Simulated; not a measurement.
Program: an electronic-structure code.

Input:

```yaml
crystal:
  lattice:
    - [-2.493606, -1.439684, 9.075296]
    - [2.493606, -1.439684, 9.075296]
    - [0.0, 2.879368, 9.075296]
  atoms:
    - { symbol: Al, position: [0.12588187, 0.18361353, 0.21907685] }
    - { symbol: Al, position: [-0.01905878, 0.04262602, 0.17728625] }
    - { symbol: Al, position: [0.33495819, 0.34968956, 0.26244904] }
    - { symbol: Al, position: [0.37609328, 0.39796971, 0.49595581] }
    - { symbol: O, position: [0.34866714, 0.89622354, 0.58795274] }
    - { symbol: O, position: [0.60758601, 0.28411698, 0.94085848] }
    - { symbol: O, position: [0.96473656, 0.6700057, 0.23418703] }
    - { symbol: O, position: [0.18277278, 0.57866324, 0.82150858] }
    - { symbol: O, position: [0.87133966, 0.19145953, 0.55591599] }
    - { symbol: O, position: [0.59989854, 0.82178381, 0.15894107] }
    - { symbol: Al, position: [0.64693185, 0.69715847, 0.66313402] }
    - { symbol: Al, position: [0.53792301, 0.51237727, 0.65082879] }
    - { symbol: Al, position: [0.76733144, 0.78800672, 0.88100496] }
    - { symbol: Al, position: [0.93338311, 0.91753403, 0.89650278] }
    - { symbol: O, position: [0.7929221, 0.38891051, 0.14326176] }
    - { symbol: O, position: [0.07348458, 0.76709922, 0.51471071] }
    - { symbol: O, position: [0.37537239, 0.11732644, 0.87938997] }
    - { symbol: O, position: [0.64878977, 0.04936128, 0.37949464] }
    - { symbol: O, position: [0.31248821, 0.68278653, 0.14300994] }
    - { symbol: O, position: [0.1205723, 0.30211872, 0.68184138] }
basis:
  ecutwfc: 420.0
kpoints:
  mp_grid: { grid: [3, 3, 3] }
hamiltonian:
  xc: pbe
  pseudopotentials: { kind: paw, paw: { folder: soft_1 } }
scf:
  occupations: { method: fermi_dirac, width: 0.3 }
  lower_state_search: "off"
  max_iter: 85
md:
  timestep: -0.5
  n_steps: 25
  ensemble: nvt_langevin
  temperature: 2800.0
  initial_velocities: maxwell_boltzmann
  seed: 78284
  friction: 0.02
```

Launched with:

```bash
$ dft run input.yaml --threads 2 --pin off --max-ram 5120MiB --backend cpu --events-out ev --progress --plain --runs-dir out
```

Task: Does this input run?

Result: The input was rejected before any iteration.

```
Error: invalid value for `md.timestep`: must be finite and > 0; got -0.5 fs
```

Cost: the PBE dynamics run behind this (20 atoms in its input) lasted 0.02 s of wall time on 2 threads of Arm Neoverse V1. The host was shared with other jobs. The program was a development build.
